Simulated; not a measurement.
**EuAl2Ga2 (I4/mmm): the equilibrium volume**

At what volume is EuAl2Ga2 (I4/mmm) free of pressure?

Method: DFT r²SCAN, scalar-relativistic, plane waves, PAW (the target; the first runs use scalar-relativistic PBE).

1 further run of the same task is left out (it didn't finish). Runs told in other sessions of the task aren't counted.

### 1 The system as given

Symmetry: I4/mmm, No. 139, tetragonal system. The conventional cell has a = 4.272 Å, b = 4.272 Å, c = 10.961 Å, α = 90.00°, β = 90.00°, γ = 90.00°. Al (site symmetry -4m2) has 4 Ga at 2.60 Å in its first shell of neighbours. Eu (site symmetry 4/mmm) has 8 Ga at 3.27 Å and 8 Al at 3.47 Å in its first shell of neighbours. Ga (site symmetry 4mm) is surrounded by 1 Ga at 2.50 Å and 4 Al at 2.60 Å.

Structure file:

```xyz
5
Lattice="-2.1362 2.1362 5.4806 2.1362 -2.1362 5.4806 2.1362 2.1362 -5.4806" Properties=species:S:1:pos:R:3 pbc="T T T"
Al    0.0000    2.1362    2.7403
Al    2.1362    0.0000    2.7403
Eu    0.0000    0.0000    0.0000
Ga    0.0000    0.0000    6.7315
Ga    0.0000    0.0000    4.2297
```

Starting moments: Eu 7.00 μB.

### 2 Relaxing cell and atoms (PBE, 6×6×6 mesh)

input.yaml reads:

```yaml
crystal:
  lattice:
    - [-2.1361520742, 2.1361520742, 5.4806055178]
    - [2.1361520742, -2.1361520742, 5.4806055178]
    - [2.1361520742, 2.1361520742, -5.4806055178]
  atoms:
    - { symbol: Al, position: [0.75, 0.25, 0.5] }
    - { symbol: Al, position: [0.25, 0.75, 0.5] }
    - { symbol: Eu, position: [0.0, 0.0, 0.0], spin: 7.0 }
    - { symbol: Ga, position: [0.61412168, 0.61412168, 0.0] }
    - { symbol: Ga, position: [0.38587832, 0.38587832, 0.0] }
basis:
  ecutwfc: 420
  ecutrho_ratio: 4
kpoints:
  mp_grid: { grid: [6, 6, 6] }
hamiltonian:
  xc: pbe
scf:
  occupations: { method: gaussian, width: 0.05 }
output:
  forces: true
  stress: true
  eigenvalues: true
  populations: true
magnetization:
  spin_polarized: true
relax:
  f_tol: 0.03
  max_steps: 60
  cell: { stress_tol: 0.3 }
```

Launch:

```
$ dft run input.yaml --threads 4 --pin off --max-ram 7168MiB --backend cpu --events-out ev --progress --plain --runs-dir out
```

Log:

```text
Warning: RAYON_NUM_THREADS=4 ignored (pool sized by the plan → 4); use --threads N
basis.fft_grid_basis auto: the FFT boxes are laid along the combinations [[1, 0, 1], [0, 1, 1], [0, 0, 1]] of the cell's own vectors, 4.272, 4.272 and 6.258 Å long. The dense box has 30×30×45 points. Along the cell's own vectors, as sized, it would have 45×45×45, 2.25 times as many. Of the 16 symmetry operations that the crystal satisfies within crystal.symmetry.tolerance (time reversal apart; of a slab, those that keep its plane) the dense box along the cell's own vectors carries 16, and the one as laid loses 12 of those. basis.fft_grid_basis: typed keeps the cell's own vectors: state it where this run's energies or levels are differenced outside the engine with another run's, or held beside a run that keeps those vectors.
Eu: projections on atomic orbitals take those of the free atom [Kr 4d10] 4f7 5s2 5p6 5d0 6s2, of charge +0.00 (hamiltonian.pseudopotentials.projection_atoms); the dataset's partial waves leave at most 1.0e-3 of an orbital's norm unspanned inside its sphere
Engine: dft, aarch64-unknown-linux-gnu
Pseudopotentials: kind: paw
Pseudopotential: Al, paw, valence charge 3, recommended cutoff 420 eV (normal), Al.paw
Pseudopotential: Eu, paw, valence charge 17, recommended cutoff 420 eV (normal), Eu.paw
Pseudopotential: Ga, paw, valence charge 13, recommended cutoff 420 eV (normal), Ga.paw
Functional definition: PBE
  parameter kappa = 0.804
  parameter beta = 0.06672455060314922
  exchange = pbe_x(kappa = kappa, mu = beta*pi^2/3)
  correlation = pbe_c(beta = beta)
Crystal: 5 atoms, lattice volume = 100.035 Å³
Basis set: ecut = 420 eV, 1971 PW (Γ), FFT grids on a1+a3, a2+a3, a3, exchange–correlation on 60×60×90 points (8 copies of the dense FFT grid, shifted against one another)
Bands: 34, of which v1, the nominal top of the filled ones, is band 25 counted from 1 (24 counted from 0)
Symmetry: 16 space group operations
Space group: I4/mmm (ITA 139), of the structure as read, at distance tolerance 4.6e-5 Å
Magnetic group: BNS 139.531 (UNI 1191), of the structure as read, at distance tolerance 4.6e-5 Å
k-points: 30 of 216
Non-local potential: Al, projectors of the file, l = 0: 2, l = 1: 2, l = 2: 1
Non-local potential: Eu, projectors of the file, l = 0: 3, l = 1: 2, l = 2: 2, l = 3: 3
Non-local potential: Ga, projectors of the file, l = 0: 2, l = 1: 2, l = 2: 3, l = 3: 1
PAW form: soft (Blöchl's): semilocal exchange-correlation on the pseudo side does not see the compensation charge
PAW one-centre angular grid: Al, 110 points (default); XC on 64 Gauss nodes
PAW one-centre angular grid: Eu, 590 points (default); XC on 64 Gauss nodes
PAW one-centre angular grid: Ga, 590 points (default); XC on 64 Gauss nodes
Initial density: superposition of atomic densities (chi_scale 0.1, normalization cell)
Starting moments: Σ|m| = 7 μB on 1 of 5 sites
Initial wavefunctions: pseudopotential atomic-orbital guess
Functional: x = pbe(κ = 0.804, μ = 0.2195149727645171), c = pbe(β = 0.06672455060314922)
iter 1 solved again at ethr=1.35e-3 eV; its pass at ethr=3.10e-3 eV (dr2=6.63e-1 eV) is discarded
SCF iter   1: F=—  HF=-17409.077722 eV  |F-HF|=—  |Δ(HF+E_count)|=         —  Δρ=2.54e-2 (↑2.54e-2 ↓1.86e-2)  dr2=6.65e-1  dr2_m=2.71e-1  M=6.793 μB ∫|m|=6.915 μB  β_m=0.30  ethr=1.35e-3  ⟨swp⟩=1.0  Hψ=11591  notcnv=0
Mixer restart at iter 1: flushing history
preconditioner: auto → Kerker (q_TF=auto, 2.422 Å⁻¹)  [metal: Δε(μ)=0.011 eV  Ē_g=12.960 eV  σ=0.050 eV  W_gap=0.13  n_scr=32 (ndim 8)  ℏωp=25.5 eV  f_vac=0.000  D(μ)=2.25/eV (n_scr^D=10)]
spin=Collinear: Kerker preconditioning applied to the charge; magnetization (m = ρ↑ − ρ↓) channel mixes plain (no charge-response kernel on spin).
SCF iter   2: F=—  HF=-17409.218636 eV  |F-HF|=—  |Δ(HF+E_count)|=   1.41e-1  Δρ=1.78e-2 (↑1.78e-2 ↓1.36e-2)  dr2=3.64e-1  dr2_m=1.29e-1  M=6.794 μB ∫|m|=6.927 μB  β_m=0.55  ethr=1.35e-3  ⟨swp⟩=2.8  Hψ=3306  notcnv=0
SCF iter   3: F=—  HF=-17409.494526 eV  |F-HF|=—  |Δ(HF+E_count)|=   2.76e-1  Δρ=1.03e-2 (↑1.03e-2 ↓4.44e-3)  dr2=1.14e-1  dr2_m=2.75e-2  M=6.821 μB ∫|m|=7.003 μB  β_m=0.61  ethr=7.44e-4  ⟨swp⟩=3.0  Hψ=3378  notcnv=0  defer=40
SCF iter   4: F=—  HF=-17409.638745 eV  |F-HF|=—  |Δ(HF+E_count)|=   1.44e-1  Δρ=4.56e-3 (↑4.56e-3 ↓1.72e-3)  dr2=4.17e-2  dr2_m=3.20e-3  M=6.853 μB ∫|m|=7.058 μB  β_m=0.80  ethr=2.32e-4  ⟨swp⟩=3.3  Hψ=4521  notcnv=0  defer=54
SCF iter   5: F=—  HF=-17409.692158 eV  |F-HF|=—  |Δ(HF+E_count)|=   5.34e-2  Δρ=1.08e-3 (↑1.08e-3 ↓8.13e-4)  dr2=4.93e-3  dr2_m=1.76e-4  M=6.883 μB ∫|m|=7.099 μB  β_m=0.90  ethr=8.50e-5  ⟨swp⟩=3.6  Hψ=4950  notcnv=0  defer=66
SCF iter   6: F=—  HF=-17409.692087 eV  |F-HF|=—  |Δ(HF+E_count)|=   7.06e-5  Δρ=2.37e-4 (↑2.31e-4 ↓2.37e-4)  dr2=2.71e-4  dr2_m=1.64e-6  M=6.880 μB ∫|m|=7.093 μB  β_m=0.95  ethr=1.01e-5  ⟨swp⟩=2.2  Hψ=3943  notcnv=0  defer=118
SCF iter   7: F=—  HF=-17409.692089 eV  |F-HF|=—  |Δ(HF+E_count)|=   2.45e-6  Δρ=7.21e-5 (↑7.21e-5 ↓6.57e-5)  dr2=1.74e-5  dr2_m=2.64e-7  M=6.879 μB ∫|m|=7.091 μB  β_m=0.98  ethr=5.53e-7  ⟨swp⟩=2.0  Hψ=3424  notcnv=0  defer=118
SCF iter   8: F=—  HF=-17409.690930 eV  |F-HF|=—  |Δ(HF+E_count)|=   1.16e-3  Δρ=7.47e-5 (↑7.47e-5 ↓4.51e-5)  dr2=9.24e-6  dr2_m=8.00e-7  M=6.879 μB ∫|m|=7.091 μB  β_m=0.98  ethr=3.56e-8  ⟨swp⟩=2.0  Hψ=3506  notcnv=0  defer=119
SCF iter   9: F=—  HF=-17409.690921 eV  |F-HF|=—  |Δ(HF+E_count)|=   9.08e-6  Δρ=5.02e-5 (↑5.02e-5 ↓1.12e-5)  dr2=3.08e-6  dr2_m=5.66e-7  M=6.879 μB ∫|m|=7.091 μB  β_m=0.93  ethr=1.89e-8  ⟨swp⟩=2.0  Hψ=3512  notcnv=0  defer=118
SCF iter  10: F=—  HF=-17409.690922 eV  |F-HF|=—  |Δ(HF+E_count)|=   1.69e-6  Δρ=8.35e-6 (↑8.35e-6 ↓3.68e-6)  dr2=1.70e-7  dr2_m=1.32e-8  M=6.879 μB ∫|m|=7.091 μB  β_m=0.97  ethr=6.28e-9  ⟨swp⟩=2.0  Hψ=3510  notcnv=0  defer=118
SCF iter  11: F=—  HF=-17409.690922 eV  |F-HF|=—  |Δ(HF+E_count)|=   1.87e-8  Δρ=1.24e-6 (↑1.24e-6 ↓8.84e-7)  dr2=3.96e-9  dr2_m=2.83e-10  M=6.879 μB ∫|m|=7.091 μB  β_m=0.98  ethr=3.47e-10  ⟨swp⟩=2.0  Hψ=3514  notcnv=0  defer=118
SCF iter  12: F=-17409.690922 eV  HF=-17409.690922 eV  |F-HF|=2.06e-9  |Δ(HF+E_count)|=   6.22e-9  Δρ=1.47e-6 (↑1.47e-6 ↓2.21e-7)  dr2=2.43e-9  dr2_m=4.75e-10  M=6.879 μB ∫|m|=7.091 μB  ethr=8.08e-12  ⟨swp⟩=7.0  Hψ=7850  notcnv=0
SCF 1 converged in 12 iterations: F = -17409.690922 eV  dr2 = 2.43e-9
relax step   1: F+E_penalty+E_count = -17409.69092225 eV  Δ(F+E_penalty+E_count) = +0.000e0 eV  max|allowed force component| = 6.533e-2 eV/Å  Δτ_max = 0.0000 Å  P = +1.092 GPa  Ω = 100.035 Å³  (12 SCF iters, dr2 threshold 1.00e-7 eV, accepted)
Crystal: 5 atoms, lattice volume = 101.588 Å³
Basis set: ecut = 420 eV, 2003 PW (Γ), FFT grids on a1+a3, a2+a3, a3, exchange–correlation on 60×60×90 points (8 copies of the dense FFT grid, shifted against one another)
Initial density: handed on by an earlier stage of this run
Starting moments: Σ|m| = 7 μB on 1 of 5 sites; this step starts from the density that it was given
Initial wavefunctions: those handed on with the density
iter 1 solved again at ethr=1.45e-6 eV; its pass at ethr=3.10e-3 eV (dr2=7.08e-4 eV) is discarded
SCF iter   1: F=—  HF=-17409.694855 eV  |F-HF|=—  |Δ(HF+E_count)|=         —  Δρ=1.59e-3 (↑1.56e-3 ↓1.59e-3)  dr2=5.45e-4  dr2_m=2.20e-3  M=6.876 μB ∫|m|=7.089 μB  β_m=0.65  ethr=1.45e-6  ⟨swp⟩=2.1  Hψ=10891  notcnv=0
preconditioner: auto → Kerker (q_TF=auto, 2.416 Å⁻¹)  [metal: Δε(μ)=0.046 eV  Ē_g=13.160 eV  σ=0.050 eV  W_gap=0.41  n_scr=32 (ndim 8)  ℏωp=25.3 eV  f_vac=0.000  D(μ)=1.32/eV (n_scr^D=2)]
spin=Collinear: Kerker preconditioning applied to the charge; magnetization (m = ρ↑ − ρ↓) channel mixes plain (no charge-response kernel on spin).
SCF iter   2: F=—  HF=-17409.695842 eV  |F-HF|=—  |Δ(HF+E_count)|=   9.86e-4  Δρ=6.73e-4 (↑6.47e-4 ↓6.73e-4)  dr2=1.04e-4  dr2_m=3.88e-4  M=6.878 μB ∫|m|=7.091 μB  β_m=0.65  ethr=1.11e-6  ⟨swp⟩=2.0  Hψ=3471  notcnv=0
SCF iter   3: F=—  HF=-17409.696117 eV  |F-HF|=—  |Δ(HF+E_count)|=   2.75e-4  Δρ=1.36e-4 (↑1.36e-4 ↓1.30e-4)  dr2=4.49e-5  dr2_m=3.25e-6  M=6.880 μB ∫|m|=7.093 μB  β_m=0.57  ethr=2.12e-7  ⟨swp⟩=2.0  Hψ=3388  notcnv=0
SCF iter   4: F=—  HF=-17409.696116 eV  |F-HF|=—  |Δ(HF+E_count)|=   5.60e-7  Δρ=8.29e-5 (↑8.29e-5 ↓4.56e-5)  dr2=1.16e-5  dr2_m=1.42e-6  M=6.880 μB ∫|m|=7.094 μB  β_m=0.78  ethr=9.16e-8  ⟨swp⟩=2.0  Hψ=3203  notcnv=0
SCF iter   5: F=—  HF=-17409.696141 eV  |F-HF|=—  |Δ(HF+E_count)|=   2.48e-5  Δρ=2.94e-5 (↑2.94e-5 ↓1.36e-5)  dr2=3.00e-6  dr2_m=7.15e-8  M=6.881 μB ∫|m|=7.095 μB  β_m=0.89  ethr=2.36e-8  ⟨swp⟩=2.0  Hψ=3512  notcnv=0
SCF iter   6: F=—  HF=-17409.696143 eV  |F-HF|=—  |Δ(HF+E_count)|=   1.63e-6  Δρ=8.84e-6 (↑8.84e-6 ↓5.09e-6)  dr2=3.74e-7  dr2_m=7.28e-9  M=6.881 μB ∫|m|=7.095 μB  β_m=0.93  ethr=6.13e-9  ⟨swp⟩=2.1  Hψ=3514  notcnv=0
SCF iter   7: F=—  HF=-17409.696143 eV  |F-HF|=—  |Δ(HF+E_count)|=   1.88e-8  Δρ=1.62e-5 (↑1.62e-5 ↓2.95e-6)  dr2=2.10e-7  dr2_m=5.83e-8  M=6.881 μB ∫|m|=7.095 μB  β_m=0.73  ethr=7.64e-10  ⟨swp⟩=2.1  Hψ=3522  notcnv=0
SCF iter   8: F=—  HF=-17409.696143 eV  |F-HF|=—  |Δ(HF+E_count)|=   5.17e-8  Δρ=2.70e-5 (↑2.70e-5 ↓1.44e-6)  dr2=7.16e-7  dr2_m=1.68e-7  M=6.881 μB ∫|m|=7.095 μB  β_m=0.87  ethr=4.29e-10  ⟨swp⟩=2.0  Hψ=2963  notcnv=0
SCF iter   9: F=-17409.696143 eV  HF=-17409.696143 eV  |F-HF|=8.09e-8  |Δ(HF+E_count)|=   6.73e-8  Δρ=8.51e-6 (↑8.51e-6 ↓4.60e-7)  dr2=7.34e-8  dr2_m=1.67e-8  M=6.881 μB ∫|m|=7.095 μB  ethr=4.29e-10  ⟨swp⟩=2.6  Hψ=6117  notcnv=0
SCF 2 converged in 9 iterations: F = -17409.696143 eV  dr2 = 7.34e-8
relax step   2: F+E_penalty+E_count = -17409.69614283 eV  Δ(F+E_penalty+E_count) = -5.221e-3 eV  max|allowed force component| = 7.267e-4 eV/Å  Δτ_max = 0.0026 Å  P = +0.084 GPa  Ω = 101.588 Å³  energy of the carried Pulay correction = -5.919e-4 eV  (9 SCF iters, dr2 threshold 5.00e-7 eV, accepted)
Initial wavefunctions: pseudopotential atomic-orbital guess (no wavefunctions were taken with the density)
iter 1 solved again at ethr=9.72e-8 eV; its pass at ethr=3.10e-3 eV (dr2=4.76e-5 eV) is discarded
SCF iter   1: F=—  HF=-17409.696331 eV  |F-HF|=—  |Δ(HF+E_count)|=         —  Δρ=1.29e-4 (↑1.29e-4 ↓1.29e-4)  dr2=1.52e-6  dr2_m=4.91e-8  M=6.881 μB ∫|m|=7.095 μB  β_m=0.65  ethr=9.72e-8  ⟨swp⟩=3.8  Hψ=15567  notcnv=0
preconditioner: auto → Kerker (q_TF=auto, 2.416 Å⁻¹)  [metal: Δε(μ)=0.032 eV  Ē_g=13.143 eV  σ=0.050 eV  W_gap=0.32  n_scr=32 (ndim 8)  ℏωp=25.3 eV  f_vac=0.000  D(μ)=1.36/eV (n_scr^D=2)]
spin=Collinear: Kerker preconditioning applied to the charge; magnetization (m = ρ↑ − ρ↓) channel mixes plain (no charge-response kernel on spin).
SCF iter   2: F=—  HF=-17409.696665 eV  |F-HF|=—  |Δ(HF+E_count)|=   3.34e-4  Δρ=4.76e-5 (↑4.76e-5 ↓4.64e-5)  dr2=3.71e-7  dr2_m=2.53e-8  M=6.881 μB ∫|m|=7.095 μB  β_m=0.62  ethr=3.10e-9  ⟨swp⟩=2.2  Hψ=3353  notcnv=0
SCF iter   3: F=—  HF=-17409.696713 eV  |F-HF|=—  |Δ(HF+E_count)|=   4.77e-5  Δρ=8.52e-6 (↑8.52e-6 ↓7.61e-6)  dr2=1.33e-8  dr2_m=4.71e-9  M=6.881 μB ∫|m|=7.095 μB  β_m=0.53  ethr=7.58e-10  ⟨swp⟩=2.0  Hψ=3379  notcnv=0
SCF iter   4: F=—  HF=-17409.696714 eV  |F-HF|=—  |Δ(HF+E_count)|=   1.27e-6  Δρ=1.04e-6 (↑1.04e-6 ↓1.01e-6)  dr2=2.43e-9  dr2_m=3.01e-10  M=6.881 μB ∫|m|=7.095 μB  β_m=0.69  ethr=2.72e-11  ⟨swp⟩=2.0  Hψ=3517  notcnv=0
SCF iter   5: F=—  HF=-17409.696714 eV  |F-HF|=—  |Δ(HF+E_count)|=   3.83e-9  Δρ=1.40e-6 (↑1.40e-6 ↓6.01e-7)  dr2=1.30e-9  dr2_m=3.97e-10  M=6.881 μB ∫|m|=7.095 μB  β_m=0.84  ethr=4.97e-12  ⟨swp⟩=2.0  Hψ=3431  notcnv=0
SCF iter   6: F=—  HF=-17409.696714 eV  |F-HF|=—  |Δ(HF+E_count)|=   6.56e-9  Δρ=7.59e-7 (↑7.59e-7 ↓4.16e-7)  dr2=5.68e-10  dr2_m=7.76e-11  M=6.881 μB ∫|m|=7.095 μB  β_m=0.92  ethr=2.65e-12  ⟨swp⟩=2.0  Hψ=3436  notcnv=0
SCF iter   7: F=—  HF=-17409.696714 eV  |F-HF|=—  |Δ(HF+E_count)|=   3.85e-9  Δρ=4.31e-7 (↑4.31e-7 ↓5.91e-8)  dr2=2.97e-10  dr2_m=3.87e-11  M=6.881 μB ∫|m|=7.095 μB  β_m=0.96  ethr=1.16e-12  ⟨swp⟩=2.0  Hψ=3510  notcnv=0
SCF iter   8: F=-17409.696714 eV  HF=-17409.696714 eV  |F-HF|=9.82e-10  |Δ(HF+E_count)|=  3.06e-10  Δρ=9.26e-7 (↑9.26e-7 ↓3.94e-8)  dr2=9.55e-10  dr2_m=1.99e-10  M=6.881 μB ∫|m|=7.095 μB  ethr=1.00e-12  ⟨swp⟩=2.0  Hψ=6518  notcnv=0
SCF 3 converged in 8 iterations: F = -17409.696714 eV  dr2 = 9.55e-10
relax step   3: F+E_penalty+E_count = -17409.69671381 eV  Δ(F+E_penalty+E_count) = -5.710e-4 eV  max|allowed force component| = 7.430e-4 eV/Å  Δτ_max = 0.0000 Å  P = +0.087 GPa  Ω = 101.588 Å³  stress off target by 1.90e-1 GPa  SCF on the basis re-selected at this cell (its energy is not comparable with the rows above)  (8 SCF iters)
basis re-selected at this cell: Δ(F+E_penalty+E_count) = -5.710e-4 eV, ΔP = +0.003 GPa vs the last step (what re-selecting the basis moved, of the pressure what is left beyond the Pulay correction that the steps carried, after the strain that the cell walked since its last selection, with what the two solves' SCF thresholds leave and, on support functions, any second-order correction that the steps lacked; it is no measure of the basis error at this ecutwfc). This SCF's stress stands 1.90e-1 GPa from its target on what of the cell is left free (relax.cell.stress_tol is 3.00e-1 GPa) and its largest allowed force component is 7.43e-4 eV/Å (relax.f_tol is 3.00e-2 eV/Å): within both
SCF converged after 8 iterations
Magnetization: 6.8807 μB (27.9403 up, 21.0597 down)
Absolute magnetization: 7.0957 μB (∫|ρ↑−ρ↓|, with the PAW one-centre terms)
Spin contamination: 0.0848 ħ² per cell (⟨S²⟩ above its minimum at these occupations)
Per-site moments (μB) at R_I (Å): [(-0.01922342690980611, 1.0803388140688366), (-0.01922342690980612, 1.0803388140688366), (6.76131950067396, 1.3552395839100642), (-0.011079501777586051, 1.035330332187336), (-0.011079501777585772, 1.035330332187336)]
Free energy (F): -17409.696714 eV
Harris-Foulkes:  -17409.696714 eV  (|F-HF|=9.82e-10)
Internal energy: -17409.695012 eV  (E = F + TS)
E sigma→0 (E₀):  -17409.695863 eV
Entropy (-TS):   -0.001702 eV (-0.340 meV/atom)
Fermi energy:    10.176307 eV
--- Per-component energies (eV) ---
  E_band       = -56.729848
  E_kinetic    = 632.221101
  E_local      = -6250.616241  (includes V_loc(G=0)·N_el)
  E_nonlocal   = 1331.704865
  E_hartree    = 2824.158876
  E_xc         = -398.303012
  E_vxc        = -381.222248  (∫ρ·V_xc dr)
  E_paw        = -11291.156031  (= ΣΔE_a)
  E_vpaw       = -1037.136442  (= ΣTr[D̂ρ^β])
  E_aug_tail   = -0.000206  (compensation charges beyond the density's cutoff)
  E_ewald      = -4257.704364
  E_smearing   = -0.001702  (= −TS)
  E_closure    = 0.000000  (closes the sum)
  Σ components = -17409.696714   (vs F -17409.696714, Δ=0.00e0)
--- Forces (eV/Å), atoms counted from 1 ---
  atom   1  Al     0.00000000    -0.00000000     0.00000000
  atom   2  Al    -0.00000000     0.00000000     0.00000000
  atom   3  Eu    -0.00000000     0.00000000    -0.00000000
  atom   4  Ga     0.00000000    -0.00000000    -0.00074297
  atom   5  Ga     0.00000000     0.00000000     0.00074297
  max |Σ_I F_I| component: 1.04e-17 eV/Å
--- Stress (GPa, compression-positive) ---
        0.035152      -0.000000       0.000000
       -0.000000       0.035152       0.000000
       -0.000000       0.000000       0.189653
  P = ⅓ Tr σ = 0.0867 GPa (0.867 kbar)
--- Band table (eV; the first three rows and the last of 60) ---
  k-point 0 ↑: bands = ["-31.2192", "-10.0240", "-9.9422", "-9.9422", "-4.9036", "-4.7893", "-4.7893", "-4.7228", "-4.7020", "-4.6970", "-4.6624", "-4.6435", "-4.6435", "-4.5496", "-0.1728", "4.3859", "5.0164", "7.7841", "7.7841", "9.0645", "9.4986", "9.4986", "9.6282", "9.7199", "9.7199", "9.7388", "9.7483", "10.1270", "10.6882", "10.7682", "10.7682", "13.0571", "13.0732", "14.2881"]
  k-point 1 ↑: bands = ["-31.2176", "-10.0166", "-9.9723", "-9.9666", "-4.9028", "-4.8013", "-4.7893", "-4.7150", "-4.6954", "-4.6927", "-4.6663", "-4.6458", "-4.6389", "-4.5479", "0.2872", "4.2254", "5.2883", "6.2652", "7.5980", "8.5143", "8.5695", "9.6744", "9.6778", "9.7148", "9.7263", "9.7285", "9.7594", "9.8467", "11.6648", "11.8014", "12.2465", "12.5150", "13.4081", "14.0344"]
  k-point 2 ↑: bands = ["-31.2145", "-10.0210", "-10.0146", "-10.0042", "-4.9015", "-4.8150", "-4.7892", "-4.7010", "-4.6951", "-4.6808", "-4.6682", "-4.6516", "-4.6308", "-4.5426", "1.4725", "3.9842", "4.9774", "4.9993", "7.5083", "7.5821", "7.8450", "9.6202", "9.6798", "9.7036", "9.7171", "9.7350", "9.7443", "9.7712", "10.7958", "11.7130", "12.2309", "13.4764", "14.0045", "14.2747"]
  k-point 29 ↓: bands = ["-28.1751", "-7.7950", "-7.6722", "-7.6722", "-4.9134", "-4.8055", "-4.8055", "-4.7345", "-4.6945", "-4.6911", "-4.6694", "-4.6300", "-4.6300", "-4.5429", "0.6957", "1.8489", "7.8526", "7.8526", "8.5535", "9.2132", "9.7648", "10.9874", "10.9874", "11.1597", "12.5754", "13.1048", "13.6028", "13.6028", "14.1617", "14.2124", "14.5031", "14.5031", "14.5871", "14.7033"]
--- Relaxed structure (2 steps of the walk, 2 accepted, 1 SCFs on fresh bases) ---
  F+E_penalty+E_count = -17409.69671381 eV   max|allowed force component| = 7.430e-4 eV/Å   (the final SCF, on the basis selected at the relaxed cell)
  cell:  # Å, volume = 101.5882 Å³
    - [-2.146992843901615, 2.146992843901615, 5.5096246455261895]
    - [2.146992843901615, -2.146992843901615, 5.5096246455261895]
    - [2.146992843901615, 2.146992843901615, -5.5096246455261895]
  atoms:
    - { symbol: Al, position: [0.75, 0.25, 0.5] }
    - { symbol: Al, position: [0.25, 0.75, 0.5] }
    - { symbol: Eu, position: [7.913010115135746e-21, 7.913010115135746e-21, 4.226195654958755e-37] }
    - { symbol: Ga, position: [0.613886692645731, 0.613886692645731, -2.6249267119089383e-36] }
    - { symbol: Ga, position: [0.38611330735426913, 0.38611330735426913, -2.902912580158392e-36] }
--- Löwdin populations: 5 sites ---
  site symbol       q [e]    m [muB]
     0     Al      2.7077    -0.0298
     1     Al      2.7077    -0.0298
     2     Eu     16.8142     6.9882
     3     Ga     13.3368    -0.0264
     4     Ga     13.3368    -0.0264
  spilling = 0.001977 (of n_electrons = 49.000000)
```

Wall time 16 s (4 threads of Arm Neoverse V2, shared host); peak memory 0.55 GiB.

The steps of the relaxation:

| step | energy from step 1 (meV/atom) | largest force component (eV/Å) | pressure (GPa) | volume (Å³/atom) |
| --- | --- | --- | --- | --- |
| 1 | 0.0 | 0.065 | 1.09 | 20.007 |
| 2 | -1.0 | 0.001 | 0.08 | 20.318 |
| 3 | -1.2 | 0.001 | 0.09 | 20.318 |

Step 1 is the start. Step 3 repeats the geometry before it on a plane-wave basis chosen anew for the final cell, which shifts the energy by -0.1 meV/atom.

Read off: volume 20.318 Å³/atom, pressure 0.09 GPa, metallic, spin moments in the atoms' spheres Eu 6.76 μB.

(Continued in part 2 of 4.)
